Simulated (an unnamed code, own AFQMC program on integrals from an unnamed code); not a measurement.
**WS (singlet): AFQMC on the coupled-cluster ladder at distance W1–S2 = 2.049 Å, def2-SVP**

Aim: compute WS (singlet) with auxiliary-field quantum Monte Carlo on the same integrals as coupled cluster, and set the energies side by side.

The runs use the unnamed code, Gaussian basis, and an in-house AFQMC program on its integrals; all values are calculated; def2-SVP, frozen cores.

The runs, in order: PBE (unrestricted); r2SCAN (unrestricted); PBE0 (unrestricted); B3LYP (unrestricted); wB97M-V (unrestricted); B2PLYP (unrestricted); CCSD(T) on RHF; CCSDT(Q) on RHF; Phaseless AFQMC, single-determinant trial on RHF; Free-projection AFQMC, CISD trial on RHF; Free-projection AFQMC, CISD trial on RHF; UHF; Phaseless AFQMC, CISD trial on UHF; Phaseless AFQMC, single-determinant trial on UHF; Free-projection AFQMC, CISD trial on UHF.

21 further runs of the same task are left out: 4 for a known fault of the program, 17 that didn't finish. Runs told in other sessions of the task aren't counted.

**1. The geometry**

The geometry derives from a PBE0/def2-TZVP stationary point (not a proven minimum). One bond is set to the value named and the two fragments are kept rigid. No spin-orbit coupling is included. Elements past krypton take def2 core potentials.

2 atoms, charge 0, spin multiplicity 1.

Atoms are counted from 1 here; the program's logs count them from 0.

Bond lengths: W1–S2 2.049 Å.

**2. PBE (unrestricted)**

in.yaml reads:

```yaml
crystal:
  periodic: [false, false, false]
  atoms:
    - {symbol: W, position_ang: [0.000000, 0.000000, 0.000000]}
    - {symbol: S, position_ang: [0.000000, 0.000000, 2.048814]}
basis:
  gaussian: {orbitals: def2-SVP}
magnetization: {spin_polarized: true, initial_magnetization: 0}
hamiltonian: {xc: {name: PBE}}
output: {orbitals: {seedname: orbitals}}
```

The run is started by

```console
dft run in.yaml --threads 1 --pin off --events-out ev --progress --plain --max-ram 1382MiB
```

The log of the run:

```text
Functional definition: PBE
  name "PBE"
  cite "Perdew, Burke & Ernzerhof, Phys. Rev. Lett. 77, 3865 (1996) doi:10.1103/PhysRevLett.77.3865"
  parent pbe
  parameter kappa = 0.804
  parameter beta = 0.06672455060314922
  exchange = pbe_x(kappa = kappa, mu = beta*pi^2/3)
  correlation = pbe_c(beta = beta)
512 factors; their error is unknown
mean field evaluation 1: about -12649.0280 eV, gradient 1.8e1 eV
mean field evaluation 2: about -12634.0903 eV, gradient 4.5e1 eV
mean field evaluation 4: about -12650.8055 eV, gradient 2.7e0 eV
mean field evaluation 8: about -12650.8499 eV, gradient 3.5e-2 eV
mean field evaluation 16: about -12651.4331 eV, gradient 3.2e-1 eV
mean field evaluation 32: about -12650.7907 eV, gradient 3.2e-4 eV
mean field evaluation 64: about -12650.7882 eV, gradient 1.9e0 eV
mean field evaluation 96: about -12650.8236 eV, gradient 6.4e-1 eV
mean field evaluation 128: about -12650.4493 eV, gradient 6.8e-1 eV
mean field evaluation 160: about -12651.4035 eV, gradient 4.7e-1 eV
mean field evaluation 192: about -12650.7276 eV, gradient 9.3e-1 eV
mean field -12651.42132545 eV, -464.9311582690 hartree, gradient 5.3e-6 eV, S^2 1.000367; 11 other end points of the search recorded, 0 dependent functions left out
reference -12651.42135600 eV, -464.9311593917 hartree; 15, 15 occupied and 35, 35 virtual orbitals, 512 factors
Total energy: -12651.42135600 eV, -464.9311593917 hartree
```

It took 12 s on 1 thread of Intel Xeon Platinum 8488C (Sapphire Rapids), shared host.

From the report: ⟨S²⟩ of the determinant 1.000 (pure singlet: 0.00). The determinant of PBE (⟨S²⟩ 1.00) is far from a pure spin state, so its energy mixes those of several spin states; that is harmless only where they are near-degenerate.

**3. r2SCAN (unrestricted)**

in.yaml: that of step 2 with these lines changed.

```diff
@@ -8,3 +8,2 @@
 magnetization: {spin_polarized: true, initial_magnetization: 0}
-hamiltonian: {xc: {name: PBE}}
-output: {orbitals: {seedname: orbitals}}
+hamiltonian: {xc: {name: r2SCAN}}
```

Same command.

The log of the run (excerpt; [...] marks lines left out):

```text
Functional definition: r2SCAN
  name "r2SCAN"
  cite "Furness, Kaplan, Ning, Perdew & Sun, J. Phys. Chem. Lett. 11, 8208 (2020) doi:10.1021/acs.jpclett.0c02405"
  cite "Furness, Kaplan, Ning, Perdew & Sun, J. Phys. Chem. Lett. 11, 9248 (2020) doi:10.1021/acs.jpclett.0c03077"
  parent r2scan
[...]
512 factors; their error is unknown
[...]
mean field -12655.15444177 eV, -465.0683477633 hartree, gradient 1.7e-6 eV, S^2 1.001197; 24 other end points of the search recorded, 0 dependent functions left out
reference -12655.15445813 eV, -465.0683483645 hartree; 15, 15 occupied and 35, 35 virtual orbitals, 512 factors
Total energy: -12655.15445813 eV, -465.0683483645 hartree
```

Wall time 48 s (1 thread of Intel Xeon Platinum 8488C (Sapphire Rapids), shared host).

From the report: ⟨S²⟩ of the determinant 1.001 (pure singlet: 0.00). The determinant of r2SCAN (⟨S²⟩ 1.00) is far from a pure spin state, so its energy mixes those of several spin states; that is harmless only where they are near-degenerate.

**4. PBE0 (unrestricted)**

in.yaml: that of step 3 with these lines changed.

```diff
@@ -8,2 +8,3 @@
 magnetization: {spin_polarized: true, initial_magnetization: 0}
-hamiltonian: {xc: {name: r2SCAN}}
+hamiltonian: {xc: {name: PBE0}}
+output: {orbitals: {seedname: orbitals}}
```

The command is unchanged.

The log of the run (excerpt; [...] marks lines left out):

```text
Functional definition: PBE0
  name "PBE0"
  cite "Adamo & Barone, J. Chem. Phys. 110, 6158 (1999) doi:10.1063/1.478522"
  cite "Perdew, Burke & Ernzerhof, Phys. Rev. Lett. 77, 3865 (1996) doi:10.1103/PhysRevLett.77.3865"
  parent pbe
[...]
477 factors; integrals over basis functions are off by at most 1.1e-3 eV
[...]
mean field -12650.67837180 eV, -464.9038552258 hartree, gradient 4.9e-6 eV, S^2 1.000824; 8 other end points of the search recorded, 0 dependent functions left out
reference -12650.67839467 eV, -464.9038560664 hartree; 15, 15 occupied and 35, 35 virtual orbitals, 477 factors
Total energy: -12650.67839467 eV, -464.9038560664 hartree
```

Wall time 7 s (1 thread of Intel Xeon Platinum 8488C (Sapphire Rapids), shared host).

From the report: ⟨S²⟩ of the determinant 1.001 (pure singlet: 0.00). The determinant of PBE0 (⟨S²⟩ 1.00) is far from a pure spin state, so its energy mixes those of several spin states; that is harmless only where they are near-degenerate.

**5. B3LYP (unrestricted)**

in.yaml: that of step 4 with these lines changed.

```diff
@@ -8,3 +8,2 @@
 magnetization: {spin_polarized: true, initial_magnetization: 0}
-hamiltonian: {xc: {name: PBE0}}
-output: {orbitals: {seedname: orbitals}}
+hamiltonian: {xc: {name: B3LYP}}
```

Same command.

The log of the run (excerpt; [...] marks lines left out):

```text
Functional definition: B3LYP
  name "B3LYP"
  cite "Stephens, Devlin, Chabalowski & Frisch, J. Phys. Chem. 98, 11623 (1994) doi:10.1021/j100096a001"
  cite "Becke, Phys. Rev. A 38, 3098 (1988) doi:10.1103/PhysRevA.38.3098"
  cite "Lee, Yang & Parr, Phys. Rev. B 37, 785 (1988) doi:10.1103/PhysRevB.37.785"
  cite "Vosko, Wilk & Nusair, Can. J. Phys. 58, 1200 (1980) doi:10.1139/p80-159"
[...]
477 factors; integrals over basis functions are off by at most 1.1e-3 eV
[...]
mean field -12656.05021661 eV, -465.1012668814 hartree, gradient 1.1e-5 eV, S^2 1.000625; 10 other end points of the search recorded, 0 dependent functions left out
reference -12656.05039310 eV, -465.1012733675 hartree; 15, 15 occupied and 35, 35 virtual orbitals, 477 factors
Total energy: -12656.05039310 eV, -465.1012733675 hartree
```

Wall time 5.5 s (1 thread of Intel Xeon Platinum 8488C (Sapphire Rapids), shared host).

From the report: ⟨S²⟩ of the determinant 1.001 (pure singlet: 0.00). The determinant of B3LYP (⟨S²⟩ 1.00) is far from a pure spin state, so its energy mixes those of several spin states; that is harmless only where they are near-degenerate.

**6. wB97M-V (unrestricted)**

in.yaml: that of step 5 with these lines changed.

```diff
@@ -8,2 +8,3 @@
 magnetization: {spin_polarized: true, initial_magnetization: 0}
-hamiltonian: {xc: {name: B3LYP}}
+hamiltonian: {xc: {name: wB97M-V}}
+output: {orbitals: {seedname: orbitals}}
```

The command is unchanged.

The log of the run (excerpt; [...] marks lines left out):

```text
Functional definition: wB97M-V
  name "wB97M-V"
  cite "Mardirossian & Head-Gordon, J. Chem. Phys. 144, 214110 (2016) doi:10.1063/1.4952647"
  cite "Becke, J. Chem. Phys. 107, 8554 (1997) doi:10.1063/1.475007"
  cite "Vydrov & Van Voorhis, J. Chem. Phys. 133, 244103 (2010) doi:10.1063/1.3521275"
  # Of w^i u^j: cxij and so on, Table III.
[...]
  gx(w, u) = 1 - cx + cx01*u + cx10*w
  gss(w, u) = css00 + css04*u^4 + css10*w + css20*w^2 + css43*w^4*u^3
  gos(w, u) = cos00 + cos10*w + (cos20 + cos21*u)*w^2 + (cos60 + cos61*u)*w^6
[...]
      + integral(e_c_pw_mod_opposite_spin*gos(b97_w_opposite, b97_u_opposite)) + vv10(b, c)
477 factors; integrals over basis functions are off by at most 1.1e-3 eV
126 factors; integrals over basis functions are off by at most 8.1e-4 eV
[...]
mean field -12651.55047972 eV, -464.9359046008 hartree, gradient 1.6e-5 eV, S^2 1.000566; 9 other end points of the search recorded, 0 dependent functions left out
reference -12651.55051606 eV, -464.9359059362 hartree; 15, 15 occupied and 35, 35 virtual orbitals, 477 factors
Total energy: -12651.55051606 eV, -464.9359059362 hartree
```

Wall time 25 s (1 thread of Intel Xeon Platinum 8488C (Sapphire Rapids), shared host); peak memory 0.29 GiB.

From the report: ⟨S²⟩ of the determinant 1.001 (pure singlet: 0.00). The determinant of wB97M-V (⟨S²⟩ 1.00) is far from a pure spin state, so its energy mixes those of several spin states; that is harmless only where they are near-degenerate.

**7. B2PLYP (unrestricted)**

in.yaml: that of step 6 with these lines changed.

```diff
@@ -8,3 +8,3 @@
 magnetization: {spin_polarized: true, initial_magnetization: 0}
-hamiltonian: {xc: {name: wB97M-V}}
-output: {orbitals: {seedname: orbitals}}
+hamiltonian: {xc: {name: B2PLYP}}
+correlation: {electrons: outside_noble_gas}
```

Launched as before.

The log of the run (excerpt; [...] marks lines left out):

```text
Functional definition: B2PLYP
  name "B2PLYP"
  cite "Grimme, J. Chem. Phys. 124, 034108 (2006) doi:10.1063/1.2148954"
  cite "Becke, Phys. Rev. A 38, 3098 (1988) doi:10.1103/PhysRevA.38.3098"
  cite "Lee, Yang & Parr, Phys. Rev. B 37, 785 (1988) doi:10.1103/PhysRevB.37.785"
[...]
477 factors; integrals over basis functions are off by at most 1.1e-3 eV
[...]
mean field -12642.91530958 eV, -464.6185679511 hartree, gradient 1.8e-6 eV, S^2 1.001518; 11 other end points of the search recorded, 0 dependent functions left out
9 core orbitals not correlated: weight in the atoms' cores, before any rotation towards them, 0.997 or more for the frozen orbitals, at most 0.002 for the correlated occupied ones
reference -12642.91542056 eV, -464.6185720296 hartree; 6, 6 occupied and 35, 35 virtual orbitals, 477 factors
second order -10.12647352 eV of doubles, -0.00000000 eV of singles
Total energy: -12645.64956841 eV, -464.7190501098 hartree
```

Run time: 9.5 s. Hardware: 1 thread of Intel Xeon Platinum 8488C (Sapphire Rapids), shared host.

From the report: ⟨S²⟩ of the determinant 1.002 (pure singlet: 0.00). The determinant of B2PLYP (⟨S²⟩ 1.00) is far from a pure spin state, so its energy mixes those of several spin states; that is harmless only where they are near-degenerate.

**8. CCSD(T) on RHF**

in.yaml reads:

```yaml
crystal:
  periodic: [false, false, false]
  atoms:
    - {symbol: W, position_ang: [0.000000, 0.000000, 0.000000]}
    - {symbol: S, position_ang: [0.000000, 0.000000, 2.048814]}
basis:
  gaussian: {orbitals: def2-SVP}
magnetization: {spin_polarized: false}
correlation: {method: ccsd_t, electrons: outside_noble_gas, hamiltonian_folder: ham}
```

Launched as before.

The log of the run (excerpt; [...] marks lines left out):

```text
Functional definition: HF
  name "HF"
  cite "Fock, Z. Phys. 61, 126 (1930) doi:10.1007/BF01340294"
  parent pbe
[...]
477 factors; integrals over basis functions are off by at most 1.1e-3 eV
[...]
mean field -12617.39018747 eV, -463.6805370153 hartree, gradient 9.9e-6 eV, S^2 0.000000; 7 other end points of the search recorded, 0 dependent functions left out; unrestricted orbitals would lower it
determinant -12617.39018747 eV, -463.6805370153 hartree, with singles and doubles -12625.17294410 eV, -463.9665480461 hartree
determinant -12614.97685744 eV, -463.5918487726 hartree, with singles and doubles -12622.82210199 eV, -463.8801561921 hartree
determinant -12614.35346047 eV, -463.5689393564 hartree, with singles and doubles -12622.51051858 eV, -463.8687057127 hartree
determinant -12614.22674770 eV, -463.5642827481 hartree, with singles and doubles -12621.75993223 eV, -463.8411221732 hartree
determinant -12610.97325783 eV, -463.4447192005 hartree, with singles and doubles -12617.66302319 eV, -463.6905635432 hartree
9 core orbitals not correlated: weight in the atoms' cores, before any rotation towards them, 0.996 or more for the frozen orbitals, at most 0.003 for the correlated occupied ones
reference -12617.39018747 eV, -463.6805370153 hartree; 6, 6 occupied and 35, 35 virtual orbitals, 477 factors
second order -7.57841367 eV of doubles, -0.00000000 eV of singles
cycle   1  -7.78497741 eV  change   -2.2e-3 eV  update   3.2e-3
[...]
cycle  12  -7.78821906 eV  change    4.3e-6 eV  update   8.4e-6
perturbative correction -0.56790123 eV, -0.0208699852 hartree
Total energy: -12625.74630776 eV, -463.9876187720 hartree
```

It took 3.3 s on 1 thread of Intel Xeon Platinum 8488C (Sapphire Rapids), shared host.

From the report: correlation -8.3561 eV; T1 0.045; largest double amplitude 0.12.

This run also writes the integrals to the folder ham.

**9. CCSDT(Q) on RHF**

in.yaml: that of step 8 with these lines changed.

```diff
@@ -8,2 +8,2 @@
 magnetization: {spin_polarized: false}
-correlation: {method: ccsd_t, electrons: outside_noble_gas, hamiltonian_folder: ham}
+correlation: {method: ccsdt_q, electrons: outside_noble_gas}
```

Same command.

The log of the run (excerpt; [...] marks lines left out):

```text
Functional definition: HF
  name "HF"
  cite "Fock, Z. Phys. 61, 126 (1930) doi:10.1007/BF01340294"
  parent pbe
[...]
857 factors; integrals over basis functions are off by at most 1.5e-7 eV
[...]
mean field -12617.39025977 eV, -463.6805396721 hartree, gradient 9.1e-6 eV, S^2 0.000000; 7 other end points of the search recorded, 0 dependent functions left out; unrestricted orbitals would lower it
determinant -12617.39025977 eV, -463.6805396721 hartree, with singles and doubles -12625.17302582 eV, -463.9665510494 hartree
determinant -12614.97692622 eV, -463.5918513002 hartree, with singles and doubles -12622.82217405 eV, -463.8801588402 hartree
determinant -12614.35355266 eV, -463.5689427444 hartree, with singles and doubles -12622.51061800 eV, -463.8687093666 hartree
determinant -12614.22682260 eV, -463.5642855006 hartree, with singles and doubles -12621.76000904 eV, -463.8411249958 hartree
determinant -12610.97333815 eV, -463.4447221522 hartree, with singles and doubles -12617.66311516 eV, -463.6905669227 hartree
9 core orbitals not correlated: weight in the atoms' cores, before any rotation towards them, 0.996 or more for the frozen orbitals, at most 0.003 for the correlated occupied ones
reference -12617.39025977 eV, -463.6805396721 hartree; 6, 6 occupied and 35, 35 virtual orbitals, 857 factors
second order -7.57844814 eV of doubles, -0.00000000 eV of singles
cycle   1  -7.08621390 eV  change    4.9e-1 eV  update   2.2e-1
[...]
cycle  37  -8.39905058 eV  change   -1.8e-7 eV  update   8.0e-7
perturbative correction -0.03499724 eV, -0.0012861250 hartree
Total energy: -12625.82430759 eV, -463.9904852129 hartree
```

It took 14 s on 1 thread of Intel Xeon Platinum 8488C (Sapphire Rapids), shared host; peak memory 0.27 GiB.

From the report: correlation -8.4340 eV; T1 0.044; largest double amplitude 0.20.

**10. Phaseless AFQMC, single-determinant trial on RHF**

It reads the integrals that the CCSD(T) run on this determinant wrote.

The run is started by

```console
afqmc ham --method phaseless --trial hf --walkers 120 --populations 1 --least-time 40 --time-step 0.005 --steps-per-block 20 --equilibration-blocks 160 --max-blocks 600 --target-error 0.00126 --factor-cut 1e-05 --seed 8904 --taylor-order 6
```

The log of the run:

```text
orbitals 41  electrons 6 6  factors 329 of 477
reference energy -463.68053702 Eh
CCSD correlation -0.28621186 Eh in 18 cycles, weight of the determinant in the CISD state 0.7975
energy of the start -463.680537 Eh
 block  time / (1/Eh)  mean weight  energy / Eh
     1     0.100  1.0011  -463.730813
     2     0.200  1.0011  -463.771251
     3     0.300  1.0005  -463.804727
     4     0.400  1.0019  -463.822845
     5     0.500  1.0018  -463.850354
     6     0.600  1.0019  -463.873790
     7     0.700  1.0004  -463.884440
     8     0.800  0.9992  -463.896597
     9     0.900  1.0021  -463.918998
    10     1.000  1.0005  -463.920059
    20     2.000  0.9993  -463.928744
    39     3.900  0.9992  -463.981728
    58     5.800  0.9998  -464.011552
    77     7.700  1.0018  -463.995737
    96     9.600  1.0015  -464.124641
   115    11.500  1.0006  -464.070212
   134    13.400  1.0004  -464.024013
   153    15.300  1.0000  -463.974299
   172    17.200  1.0005  -464.002246
   191    19.100  0.9996  -464.003886
   210    21.000  1.0008  -463.972445
   229    22.900  1.0007  -463.995951
   248    24.800  0.9985  -463.962248
   267    26.700  1.0005  -463.970308
   286    28.600  0.9989  -463.977632
   305    30.500  0.9988  -464.006459
   324    32.400  0.9986  -463.987336
   343    34.300  0.9987  -464.014781
   362    36.200  1.0008  -463.992518
   381    38.100  1.0014  -463.994919
   400    40.000  1.0011  -464.009863
   419    41.900  1.0016  -463.934511
   438    43.800  1.0003  -464.035369
   457    45.700  1.0006  -463.977942
   476    47.600  1.0025  -463.990712
   495    49.500  1.0021  -464.018873
   514    51.400  1.0017  -464.046143
   533    53.300  0.9996  -463.976448
   552    55.200  0.9991  -463.970140
   571    57.100  0.9994  -463.974836
   590    59.000  1.0017  -463.991734
   609    60.900  1.0001  -464.052629
   628    62.800  1.0003  -463.991499
   647    64.700  1.0013  -464.003394
   666    66.600  0.9991  -464.000950
   685    68.500  0.9994  -463.963933
   704    70.400  1.0004  -464.045787
   723    72.300  0.9972  -463.953654
   742    74.200  1.0007  -464.012611
blocks merged  error / Eh  count
     1  0.001050  600
     2  0.001403  300
     4  0.001860  150
     8  0.002329  75
    16  0.002631  37
    32  0.002890  18
    64  0.003164  9
energy -463.988745 +/- 0.002890 Eh
```

Energy -12625.7770 ± 0.0787 eV. Caveats: constraint bias not in the error; error above the target.

**11. Free-projection AFQMC, CISD trial on RHF**

It reads the integrals that the CCSD(T) run on this determinant wrote.

The run is started by

```console
afqmc ham --method free --trial cisd --walkers 60 --time-step 0.03 --max-blocks 80 --target-error 0.00042 --factor-cut 1e-05 --seed 5877 --times 0,0.21,0.42,0.81,1.2,1.8,2.4,3 --taylor-order 8
```

The log of the run:

```text
orbitals 41  electrons 6 6  factors 329 of 477
reference energy -463.68053702 Eh
CCSD correlation -0.28621186 Eh in 18 cycles, weight of the determinant in the CISD state 0.7975
repeat  energy at the last time / Eh  error
    10  -463.987245  0.003784
    20  -463.990751  0.002734
    30  -463.989472  0.002813
    40  -463.984687  0.003980
    50  -463.985334  0.003334
    60  -463.986418  0.003057
    70  -463.986354  0.002676
    80  -463.986453  0.002380
time / (1/Eh)  energy / Eh  error  mean overlap
  0.00  -463.966581  0.000889  1.2538
  0.21  -463.974030  0.000765  1.2471
  0.42  -463.978319  0.000797  1.2572
  0.81  -463.983644  0.000719  1.2492
  1.20  -463.986577  0.000956  1.2418
  1.80  -463.987333  0.001099  1.2549
  2.40  -463.987511  0.001511  1.2535
  3.00  -463.986453  0.002380  1.2778
energy -463.986453 +/- 0.002380 Eh
```

Energy -12625.7146 ± 0.0648 eV. The run doesn't count as converged. Caveats: remainder of the start not in the error; error above the target.

**12. Free-projection AFQMC, CISD trial on RHF (settings varied)**

It reads the integrals that the CCSD(T) run on this determinant wrote.

The run is started by

```console
afqmc ham --method free --trial cisd --walkers 200 --time-step 0.1 --max-blocks 30 --target-error 0.00084 --factor-cut 1e-05 --seed 8012 --times 0,1,2,3 --taylor-order 6
```

The log of the run:

```text
orbitals 41  electrons 6 6  factors 329 of 477
reference energy -463.68053702 Eh
CCSD correlation -0.28621186 Eh in 18 cycles, weight of the determinant in the CISD state 0.7975
repeat  energy at the last time / Eh  error
    10  -463.990930  0.002538
    20  -463.990412  0.001826
    30  -463.990127  0.001414
time / (1/Eh)  energy / Eh  error  mean overlap
  0.00  -463.966896  0.000709  1.2515
  1.00  -463.982887  0.000919  1.2630
  2.00  -463.986780  0.001099  1.2707
  3.00  -463.990127  0.001414  1.2615
energy -463.990127 +/- 0.001414 Eh
```

Energy -12625.8146 ± 0.0385 eV. Caveats: remainder of the start not in the error; error above the target.

**13. UHF**

in.yaml reads:

```yaml
crystal:
  periodic: [false, false, false]
  atoms:
    - {symbol: W, position_ang: [0.000000, 0.000000, 0.000000]}
    - {symbol: S, position_ang: [0.000000, 0.000000, 2.048814]}
basis:
  gaussian: {orbitals: def2-SVP}
magnetization: {spin_polarized: true, initial_magnetization: 0}
hamiltonian: {xc: hf}
output: {orbitals: {seedname: orbitals}}
```

The run is started by

```console
dft run in.yaml --threads 1 --pin off --events-out ev --progress --plain --max-ram 1382MiB
```

The log of the run (excerpt; [...] marks lines left out):

```text
Functional definition: HF
  name "HF"
  cite "Fock, Z. Phys. 61, 126 (1930) doi:10.1007/BF01340294"
  parent pbe
[...]
477 factors; integrals over basis functions are off by at most 1.1e-3 eV
[...]
mean field -12618.17235769 eV, -463.7092812406 hartree, gradient 6.5e-6 eV, S^2 1.414669; 10 other end points of the search recorded, 0 dependent functions left out
reference -12618.17235769 eV, -463.7092812406 hartree; 15, 15 occupied and 35, 35 virtual orbitals, 477 factors
Total energy: -12618.17235769 eV, -463.7092812406 hartree
```

Run time: 2.9 s. Hardware: 1 thread of Intel Xeon Platinum 8488C (Sapphire Rapids), shared host.

From the report: ⟨S²⟩ of the determinant 1.415 (pure singlet: 0.00). The determinant of HF (⟨S²⟩ 1.41) is far from a pure spin state, so its energy mixes those of several spin states; that is harmless only where they are near-degenerate.

[end of part 1 of 2]
